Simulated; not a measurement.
**CuF2: magnetic states**

Aim: for CuF2, compare magnetic states; the runs are relaxing cell and atoms and single point.

Program: an electronic-structure code. Level of theory: DFT PBE+U, scalar-relativistic, plane waves, PAW. These are calculated values, not measurements.

### 1 The structure to begin with

It takes space group P2_1/c (No. 14, monoclinic). The conventional cell has a = 3.320 Å, b = 4.540 Å, c = 5.343 Å, α = 90.00°, β = 121.44°, γ = 90.00°. Cu (site symmetry -1) has 4 F at 1.91 to 1.93 Å as nearest neighbours. F (site symmetry 1) has 2 Cu at 1.91 to 1.93 Å as nearest neighbours.

Coordinates:

```xyz
12
Lattice="6.6400 0.0000 0.0000 0.0000 4.5400 0.0000 -2.7869 0.0000 4.5589" Properties=species:S:1:pos:R:3 pbc="T T T"
Cu    0.0000    0.0000    0.0000
Cu    3.3200    0.0000    0.0000
Cu   -1.3934    2.2700    2.2795
Cu    1.9266    2.2700    2.2795
F     0.0139    1.3620    1.3677
F     3.3339    1.3620    1.3677
F     1.9127    3.6320    0.9118
F     5.2327    3.6320    0.9118
F     0.5193    3.1780    3.1913
F     3.8393    3.1780    3.1913
F    -1.3796    0.9080    3.6471
F     1.9404    0.9080    3.6471
```

The structure rests on an entry of the Crystallography Open Database; cell or positions may have been set otherwise for this series.

### 2 Relaxing cell and atoms: CuF2, moments +−−+

input.yaml reads:

```yaml
crystal:
  lattice:
    - [6.64, 0.0, 0.0]
    - [0.0, 4.54, 0.0]
    - [-2.7868682953, 0.0, 4.5589330534]
  atoms:
    - { symbol: Cu, position: [0.0, 0.0, 0.0], spin: 1.0 }
    - { symbol: Cu, position: [0.5, 0.0, 0.0], spin: -1.0 }
    - { symbol: Cu, position: [0.0, 0.5, 0.5], spin: -1.0 }
    - { symbol: Cu, position: [0.5, 0.5, 0.5], spin: 1.0 }
    - { symbol: F, position: [0.128, 0.3, 0.3] }
    - { symbol: F, position: [0.628, 0.3, 0.3] }
    - { symbol: F, position: [0.372, 0.8, 0.2] }
    - { symbol: F, position: [0.872, 0.8, 0.2] }
    - { symbol: F, position: [0.372, 0.7, 0.7] }
    - { symbol: F, position: [0.872, 0.7, 0.7] }
    - { symbol: F, position: [0.128, 0.2, 0.8] }
    - { symbol: F, position: [0.628, 0.2, 0.8] }
magnetization:
  spin_polarized: true
scf:
  occupations: { method: gaussian, width: 0.02 }
output:
  forces: true
  stress: true
  populations: true
  write_density: true
  write_potential: true
  elf: true
  volumetric_format: npy
hamiltonian:
  hubbard: { sites: [{ species: Cu, l: d, u_eff: 4.0 }] }
  xc: pbe
relax:
  f_tol: 0.01
  cell: { stress_tol: 0.05 }
kpoints:
  mp_grid: { grid: [4, 6, 5] }
```

Started as:

```console
$ dft run input.yaml --threads 8 --pin off --max-ram 16384MiB --backend cpu --events-out ev --progress --plain --runs-dir out
```

Output:

```text
Warning: RAYON_NUM_THREADS=8 ignored (pool sized by the plan → 8); use --threads N
Cu: projections on atomic orbitals take those of the free atom [Ne] 3s2 3p6 3d10 4s1, of charge +0.00 (hamiltonian.pseudopotentials.projection_atoms); the dataset's partial waves leave at most 2.0e-6 of an orbital's norm unspanned inside its sphere
F: projections on atomic orbitals take those of the free atom [He] 2s2 2p5, of charge +0.00 (hamiltonian.pseudopotentials.projection_atoms); the dataset's partial waves leave at most 1.6e-8 of an orbital's norm unspanned inside its sphere
Engine: dft, aarch64-unknown-linux-gnu
Pseudopotentials: kind: paw
Pseudopotential: Cu, paw, valence charge 19, recommended cutoff 420 eV (normal), Cu.paw
Pseudopotential: F, paw, valence charge 7, recommended cutoff 420 eV (normal), F.paw
Functional definition: PBE
  parameter kappa = 0.804
  parameter beta = 0.06672455060314922
  exchange = pbe_x(kappa = kappa, mu = beta*pi^2/3)
  correlation = pbe_c(beta = beta)
Crystal: 12 atoms, lattice volume = 137.432 Å³
Basis set: ecut = 420 eV, 2697 PW (Γ), exchange–correlation on 90×64×72 points (8 copies of the dense FFT grid, shifted against one another)
Bands: 82, of which v1, the nominal top of the filled ones, is band 66 counted from 1 (65 counted from 0)
Symmetry: 4 space group operations
Space group: P21/c (ITA 14), of the structure as read, at distance tolerance 5.2e-5 Å
Magnetic group: BNS 14.80 (UNI 87), of the structure as read, at distance tolerance 5.2e-5 Å
k-points: 44 of 120
Non-local potential: Cu, projectors of the file, l = 0: 3, l = 1: 2, l = 2: 3, l = 3: 1
Non-local potential: F, projectors of the file, l = 0: 2, l = 1: 2, l = 2: 1
PAW form: soft (Blöchl's): semilocal exchange-correlation on the pseudo side does not see the compensation charge
PAW one-centre angular grid: Cu, 590 points (default); XC on 64 Gauss nodes
PAW one-centre angular grid: F, 110 points (default); XC on 64 Gauss nodes
Initial density: superposition of atomic densities (chi_scale 0.1, normalization cell, long waves kept (reshape's long-wave potential 0.01 eV rms))
Starting moments: Σ|m| = 4 μB on 4 of 12 sites
Starting magnetic order: antiferromagnet; a translation exchanges its spin sublattices: spin-degenerate at every k-point
Initial wavefunctions: pseudopotential atomic-orbital guess
Functional: x = pbe(κ = 0.804, μ = 0.2195149727645171), c = pbe(β = 0.06672455060314922)
the translation (0.5, 0, 0) carries every atom to within crystal.symmetry.tolerance of an atom of its element with the starting moment reversed, but both spin channels are solved: the dense FFT box has an odd point count along it
SCF iter   1: F=—  HF=-32975.361819 eV  |F-HF|=—  |Δ(HF+E_count)|=         —  Δρ=1.58e-1 (↑1.58e-1 ↓1.58e-1)  dr2=7.65e1  dr2_m=8.08e0  M=0.000 μB ∫|m|=0.541 μB  β_m=0.30  ethr=3.10e-3  ⟨swp⟩=5.9  Hψ=26624  notcnv=0  defer=34
preconditioner: auto → Kerker (q_TF=auto, 2.710 Å⁻¹)  [metal: Δε(μ)=0.011 eV  Ē_g=17.058 eV  σ=0.020 eV  W_gap=0.31  n_scr=42 (ndim 8)  ℏωp=31.7 eV  f_vac=0.125  D(μ)=11.09/eV (n_scr^D=132)]
spin=Collinear: Kerker preconditioning applied to the charge; magnetization (m = ρ↑ − ρ↓) channel mixes plain (no charge-response kernel on spin).
SCF iter   2: F=—  HF=-32959.346032 eV  |F-HF|=—  |Δ(HF+E_count)|=    1.60e1  Δρ=5.41e-2 (↑5.41e-2 ↓5.41e-2)  dr2=7.13e0  dr2_m=1.74e0  M=-0.000 μB ∫|m|=1.645 μB  β_m=0.30  ethr=3.10e-3  ⟨swp⟩=3.1  Hψ=15301  notcnv=0  defer=834
preconditioner: auto → Resta (q_TF=auto, 2.710 Å⁻¹)  ε∞=4.8  [insulator: Δε(μ)=0.123 eV  Ē_g=16.345 eV  σ=0.020 eV  W_gap=1.00  n_scr=42 (ndim 8)  ℏωp=31.7 eV  f_vac=0.123  D(μ)=0.00/eV (n_scr^D=0)  ε∞_Penn≈4.8]
spin=Collinear: Resta preconditioning applied to the charge; magnetization (m = ρ↑ − ρ↓) channel mixes plain (no charge-response kernel on spin).
SCF iter   3: F=—  HF=-32958.106909 eV  |F-HF|=—  |Δ(HF+E_count)|=    1.24e0  Δρ=2.58e-2 (↑2.58e-2 ↓2.58e-2)  dr2=1.07e0  dr2_m=3.11e-1  M=0.000 μB ∫|m|=2.282 μB  β_m=0.30  ethr=3.10e-3  ⟨swp⟩=3.0  Hψ=12494  notcnv=0  defer=926
[... 122 lines left out ...]
Spin contamination: 1.9051 ħ² per cell (⟨S²⟩ above its minimum at these occupations)
Per-site moments (μB) at R_I (Å): [(0.7435770941408132, 0.79918194136134), (-0.743576309092371, 0.7991817750438434), (-0.7435763090923709, 0.7991817750438428), (0.7435770941408125, 0.7991819413613402), (-0.0020484795881589293, 0.79918194136134), (0.0020479353327181055, 0.7991817750438434), (-0.0020484795881589558, 0.7991819413613402), (0.002047935332718164, 0.7991817750438428), (0.00204793533271808, 0.7991817750438435), (-0.002048479588158931, 0.7991819413613409), (0.0020479353327181723, 0.7991817750438435), (-0.002048479588158899, 0.7991819413613404)]
Free energy (F): -32961.315171 eV
Harris-Foulkes:  -32961.315171 eV  (|F-HF|=7.28e-11)
Internal energy: -32961.315171 eV  (E = F + TS)
E sigma→0 (E₀):  -32961.315171 eV
Fermi energy:    5.047857 eV
--- Per-component energies (eV) ---
  E_band       = -2569.083153
  E_kinetic    = 2821.327554
  E_local      = -25843.809357  (includes V_loc(G=0)·N_el)
  E_nonlocal   = 2147.526162
  E_hartree    = 10975.466247
  E_xc         = -983.555463
  E_vxc        = -1262.744780  (∫ρ·V_xc dr)
  E_hubbard    = 1.990202  (on-site DFT+U / exact-exchange correction)
  E_vhub       = -69.672421  (the Hubbard potential's part of the band-sum identity)
  E_paw        = -8245.237760  (= ΣΔE_a)
  E_vpaw       = -2312.659433  (= ΣTr[D̂ρ^β])
  E_aug_tail   = 0.018068  (compensation charges beyond the density's cutoff)
  E_ewald      = -13835.040824
  E_smearing   = -0.000000  (= −TS)
  E_closure    = 0.000000  (closes the sum)
  Σ components = -32961.315171   (vs F -32961.315171, Δ=0.00e0)
--- Forces (eV/Å), atoms counted from 1 ---
  atom   1  Cu     0.00000000     0.00000000     0.00000000
  atom   2  Cu     0.00000000     0.00000000    -0.00000000
  atom   3  Cu     0.00000000     0.00000000     0.00000000
  atom   4  Cu     0.00000000     0.00000000     0.00000000
  atom   5  F      0.00018601    -0.00017606    -0.00030911
  atom   6  F      0.00029936    -0.00016580    -0.00041949
  atom   7  F     -0.00018601    -0.00017606     0.00030911
  atom   8  F     -0.00029936    -0.00016580     0.00041949
  atom   9  F     -0.00029936     0.00016580     0.00041949
  atom  10  F     -0.00018601     0.00017606     0.00030911
  atom  11  F      0.00029936     0.00016580    -0.00041949
  atom  12  F      0.00018601     0.00017606    -0.00030911
  max |Σ_I F_I| component: 0.00e0 eV/Å
--- Stress (GPa, compression-positive) ---
        0.015499       0.000000       0.009348
        0.000000      -0.016766       0.000000
        0.009350       0.000000      -0.002236
  P = ⅓ Tr σ = -0.0012 GPa (-0.012 kbar)
--- Band table (eV; the first three rows and the last of 88) ---
[... 4 lines left out ...]
--- Relaxed structure (11 steps of the walk, 11 accepted, 4 SCFs on fresh bases) ---
  F+E_penalty+E_count = -32961.31517094 eV   max|allowed force component| = 4.195e-4 eV/Å   (the final SCF, on the basis selected at the relaxed cell)
  cell:  # Å, volume = 147.1168 Å³
    - [6.838828585196986, -1.5456344890989947e-17, 0.13921837818314445]
    - [-1.0568043042935898e-17, 4.607128374395261, -1.986828742615687e-17]
    - [-2.774733026376048, -1.3463975366042809e-17, 4.612797444033628]
  atoms:
    - { symbol: Cu, position: [-1.777508195662635e-20, -2.825930772631087e-19, -8.125492037870878e-20] }
    - { symbol: Cu, position: [0.4999999999999999, -2.8259307726310853e-19, 0.0] }
    - { symbol: Cu, position: [2.7755575615628914e-17, 0.49999999999999994, 0.49999999999999994] }
    - { symbol: Cu, position: [0.4999999999999999, 0.49999999999999994, 0.5] }
    - { symbol: F, position: [0.12277317359318116, 0.29976553133922673, 0.2907726116364654] }
    - { symbol: F, position: [0.6227725498161523, 0.29976274069847775, 0.29077540240961897] }
    - { symbol: F, position: [0.3772268264068186, 0.7997655313392267, 0.20922738836353447] }
    - { symbol: F, position: [0.8772274501838474, 0.7997627406984775, 0.20922459759038115] }
    - { symbol: F, position: [0.3772274501838473, 0.7002372593015221, 0.7092245975903809] }
    - { symbol: F, position: [0.8772268264068186, 0.7002344686607731, 0.7092273883635344] }
    - { symbol: F, position: [0.12277254981615265, 0.20023725930152214, 0.7907754024096191] }
    - { symbol: F, position: [0.622773173593181, 0.2002344686607732, 0.7907726116364655] }
--- Löwdin populations: 12 sites ---
  site symbol       q [e]    m [muB]
     0     Cu     17.6393     0.7132
     1     Cu     17.6393    -0.7132
     2     Cu     17.6393    -0.7132
     3     Cu     17.6393     0.7132
     4      F      7.6131    -0.0017
     5      F      7.6131     0.0017
     6      F      7.6131    -0.0017
     7      F      7.6131     0.0017
     8      F      7.6131     0.0017
     9      F      7.6131    -0.0017
    10      F      7.6131     0.0017
    11      F      7.6131    -0.0017
  spilling = 0.004078 (of n_electrons = 132.000000)
```

It took 3.6 min on 8 threads of Arm Neoverse V1, shared host; peak memory 1.5 GiB.

The steps of the relaxation:

```
step  energy from step 1 (eV/cell)  largest force component (eV/Å)  pressure (GPa)  volume (Å³)
   1                        0.0000                          0.1510            6.08       137.43
   2                       -0.0951                          0.0846            2.66       141.52
   3                       -0.1136                          0.0484            0.12       144.88
   4                       -0.1143                          0.0429            0.21       145.21
   5                       -0.1164                          0.0221           -0.02       144.89
   6                       -0.1168                          0.0020            0.01       145.14
   7                       -0.1694                          0.0025            0.69       145.14
   8                       -0.1685                          0.0068            0.18       146.30
   9                       -0.1659                          0.0151            0.10       146.94
  10                       -0.1664                          0.0004            0.00       146.88
  11                       -0.1753                          0.0005            0.04       146.88
  12                       -0.1747                          0.0015            0.00       147.06
  13                       -0.1757                          0.0014            0.00       147.06
  14                       -0.1755                          0.0004            0.00       147.12
  15                       -0.1756                          0.0004            0.00       147.12
  15                       -0.1756                          0.0004            0.00       147.12
```

Step 1 is the start. Steps 7, 11, 13, 15 each repeat the geometry before them on a plane-wave basis chosen anew, so the energy can jump there without any move. The walk judges its steps with a correction for the finite basis (Pulay term) that this column leaves out, so accepted steps can climb here and lower ones be refused.

|  | before | after | change |
| --- | --- | --- | --- |
| a (Å) | 6.640 | 6.840 | +3.0 % |
| b (Å) | 4.540 | 4.607 | +1.5 % |
| c (Å) | 5.343 | 5.383 | +0.7 % |
| β (°) | 121.44 | 119.86 | -1.3 % |
| volume (Å³/atom) | 11.45 | 12.26 | +7.0 % |
| shortest distance (Å) | 1.907 | 1.937 | +1.6 % |
| space group (0.01 Å) | P2_1/c | P2_1/c | same |

The run keeps the 4 symmetry operations of the start, so it could not have lowered the symmetry.

Site by site:

| atom | moment in the atom's sphere (μB) | Löwdin electrons |
| --- | --- | --- |
| Cu1 | 0.74 | 17.64 |
| Cu2 | -0.74 | 17.64 |
| Cu3 | -0.74 | 17.64 |
| Cu4 | 0.74 | 17.64 |
| F5 | 0.00 | 7.61 |
| F6 | 0.00 | 7.61 |
| F7 | 0.00 | 7.61 |
| F8 | 0.00 | 7.61 |
| F9 | 0.00 | 7.61 |
| F10 | 0.00 | 7.61 |
| F11 | 0.00 | 7.61 |
| F12 | 0.00 | 7.61 |

The Löwdin counts miss 0.54 of the 132 electrons, which the atomic orbitals do not span, so they are no charges.

Density in a lattice plane of the grid's cell (edges 6.84 and 5.38 Å, at 0.200 of the third edge), which holds F.

Ten even steps from ' ' (0.02 e/Å³) to '@' (12.43 e/Å³):
```
        ..                                      
    ..--==::                ..--==::            
  ..++@@##::              ..++@@##::            
  --####--                ::####--              
  ::--::                  ::--::                
                                                
                                                
                                                
                                                
      ....                    ....              
    ..--::                  ..--::              
  ..::::..                ..::::..              
    ..                      ..                  
                                                
                                                
                                                
```
Columns run along the first of these edges and rows up along the second, over one cell in 24 and 16 even steps from the bottom left corner. Atoms in the plane (fractional): F at (0.12, 0.79), F at (0.62, 0.79).

ELF in the same plane.

Ten even steps from ' ' (0.01) to '@' (0.83):
```
....--##@@@@%%--    ........--##@@@@%%--    ....
..++@@@@@@@@@@==    ......++@@@@@@@@%%--    ....
++@@%%**%%@@%%::      ..++@@%%**%%@@%%::      ..
%%@@####@@@@++      ..==%%@@####@@@@++..      ==
%%@@@@@@%%++..      ..++%%@@@@@@%%++..      ..++
##%%%%**::          ..==##%%%%**::          ..==
::::..                ..::::..                ..
      ..--====..              ..--====..        
  ..--**%%%%##--          ..--**%%%%##--        
..++%%@@@@@@##--        ..++%%@@@@@@##--        
==%%@@@@@@@@**::      ..==%%@@@@@@@@**::      ..
**@@@@@@@@##--        ::**@@@@@@@@##--        ::
**%%%%%%++::          --**%%%%%%++::          --
::----::..            ..::----::..            ..
......      ..          ......      ..          
....  ..--++==::    ........  ..--++==::    ....
```
Columns run along the first of these edges and rows up along the second, over one cell in 24 and 16 even steps from the bottom left corner. Atoms in the plane (fractional): F at (0.12, 0.79), F at (0.62, 0.79).

Both are smooth fields of the valence electrons: close to the nuclei they are not physical.

Spin density (up less down) in a lattice plane of the grid's cell (edges 6.84 and 5.38 Å, at 0.200 of the third edge), which holds F.

Ten even steps from ' ' (-0.15 e/Å³) to '@' (0.17 e/Å³):
```
================================================
====++**====================--::================
==++@@##++++==============--  ::================
====..--**++================**++::==============
==----==++================++**==================
================================================
================================================
================================================
================================================
================================================
====++++======================--================
==++**++====================::--++==============
==============================++++==============
================================================
++++============================================
================================================
```
Columns run along the first of these edges and rows up along the second, over one cell in 24 and 16 even steps from the bottom left corner. Atoms in the plane (fractional): F at (0.12, 0.79), F at (0.62, 0.79).

The highest ELF values outside the cores: 0.84 beside F, off the lines to its neighbours, 0.6 Å from F; 0.84 in the shell around F, 0.6 Å from F.

### 3 Single point: total moment held at 4 μB

input.yaml, as its differences from that of step 2:

```diff
@@ -7,4 +7,4 @@
     - { symbol: Cu, position: [0.0, 0.0, 0.0], spin: 1.0 }
-    - { symbol: Cu, position: [0.5, 0.0, 0.0], spin: -1.0 }
-    - { symbol: Cu, position: [0.0, 0.5, 0.5], spin: -1.0 }
+    - { symbol: Cu, position: [0.5, 0.0, 0.0], spin: 1.0 }
+    - { symbol: Cu, position: [0.0, 0.5, 0.5], spin: 1.0 }
     - { symbol: Cu, position: [0.5, 0.5, 0.5], spin: 1.0 }
@@ -20,2 +20,4 @@
   spin_polarized: true
+  initial_magnetization: 4
+  spin_locking: { lock_magnetization: hard }
 scf:
@@ -26,6 +28,2 @@
   populations: true
-  write_density: true
-  write_potential: true
-  elf: true
-  volumetric_format: npy
 hamiltonian:
@@ -33,5 +31,2 @@
   xc: pbe
-relax:
-  f_tol: 0.01
-  cell: { stress_tol: 0.05 }
 kpoints:
```

Started as:

```console
$ dft run input.yaml --threads 8 --pin off --max-ram 16384MiB --backend cpu --events-out ev --progress --plain --runs-dir out
```

Output, shortened:

```text
Warning: output.stress: scf.convergence.dr2_threshold = 1e-7 eV (the SCF's general default) is looser than the 1.2e-9 eV advised for a printed stress (1e-10 eV for each atom of the cell: 12). What an SCF threshold leaves in a stress goes as its square root, and in the free energy as the [...]
Warning: RAYON_NUM_THREADS=8 ignored (pool sized by the plan → 8); use --threads N
Cu: projections on atomic orbitals take those of the free atom [Ne] 3s2 3p6 3d10 4s1, of charge +0.00 (hamiltonian.pseudopotentials.projection_atoms); the dataset's partial waves leave at most 2.0e-6 of an orbital's norm unspanned inside its sphere
F: projections on atomic orbitals take those of the free atom [He] 2s2 2p5, of charge +0.00 (hamiltonian.pseudopotentials.projection_atoms); the dataset's partial waves leave at most 1.6e-8 of an orbital's norm unspanned inside its sphere
[...]
[... 2 set-up lines as earlier in the session ...]
[...]
  atom   3  Cu     0.00000000    -0.00000000     0.00000000
  atom   4  Cu     0.00000000    -0.00000000     0.00000000
  atom   5  F      0.22495572    -0.11276897    -0.11172665
  atom   6  F      0.22495572    -0.11276897    -0.11172665
  atom   7  F     -0.22495572    -0.11276897     0.11172665
  atom   8  F     -0.22495572    -0.11276897     0.11172665
[...]
--- Stress (GPa, compression-positive) ---
        7.257517       0.000000      -0.732803
        0.000000       6.133830      -0.000000
       -0.732511      -0.000000       5.875887
  P = ⅓ Tr σ = 6.4224 GPa (64.224 kbar)
--- Band table (eV; the first three rows and the last of 88) ---
[...]
Occupation matrices written to <dir>
--- Löwdin populations: 12 sites ---
  site symbol       q [e]    m [muB]
     0     Cu     17.6307     0.7411
     1     Cu     17.6307     0.7411
     2     Cu     17.6307     0.7411
     3     Cu     17.6307     0.7411
     4      F      7.6179     0.1246
     5      F      7.6179     0.1246
     6      F      7.6179     0.1246
     7      F      7.6179     0.1246
     8      F      7.6179     0.1246
     9      F      7.6179     0.1246
    10      F      7.6179     0.1246
    11      F      7.6179     0.1246
  spilling = 0.004049 (of n_electrons = 132.000000)
```

It took 18 s on 8 threads of Arm Neoverse V1, shared host; peak memory 1.3 GiB.

By site:

| atom | moment in the atom's sphere (μB) | Löwdin electrons |
| --- | --- | --- |
| Cu1 | 0.77 | 17.63 |
| Cu2 | 0.77 | 17.63 |
| Cu3 | 0.77 | 17.63 |
| Cu4 | 0.77 | 17.63 |
| F5 | 0.10 | 7.62 |
| F6 | 0.10 | 7.62 |
| F7 | 0.10 | 7.62 |
| F8 | 0.10 | 7.62 |
| F9 | 0.10 | 7.62 |
| F10 | 0.10 | 7.62 |
| F11 | 0.10 | 7.62 |
| F12 | 0.10 | 7.62 |

The Löwdin counts miss 0.53 of the 132 electrons, which the atomic orbitals do not span, so they are no charges.

[end of part 1 of 2]
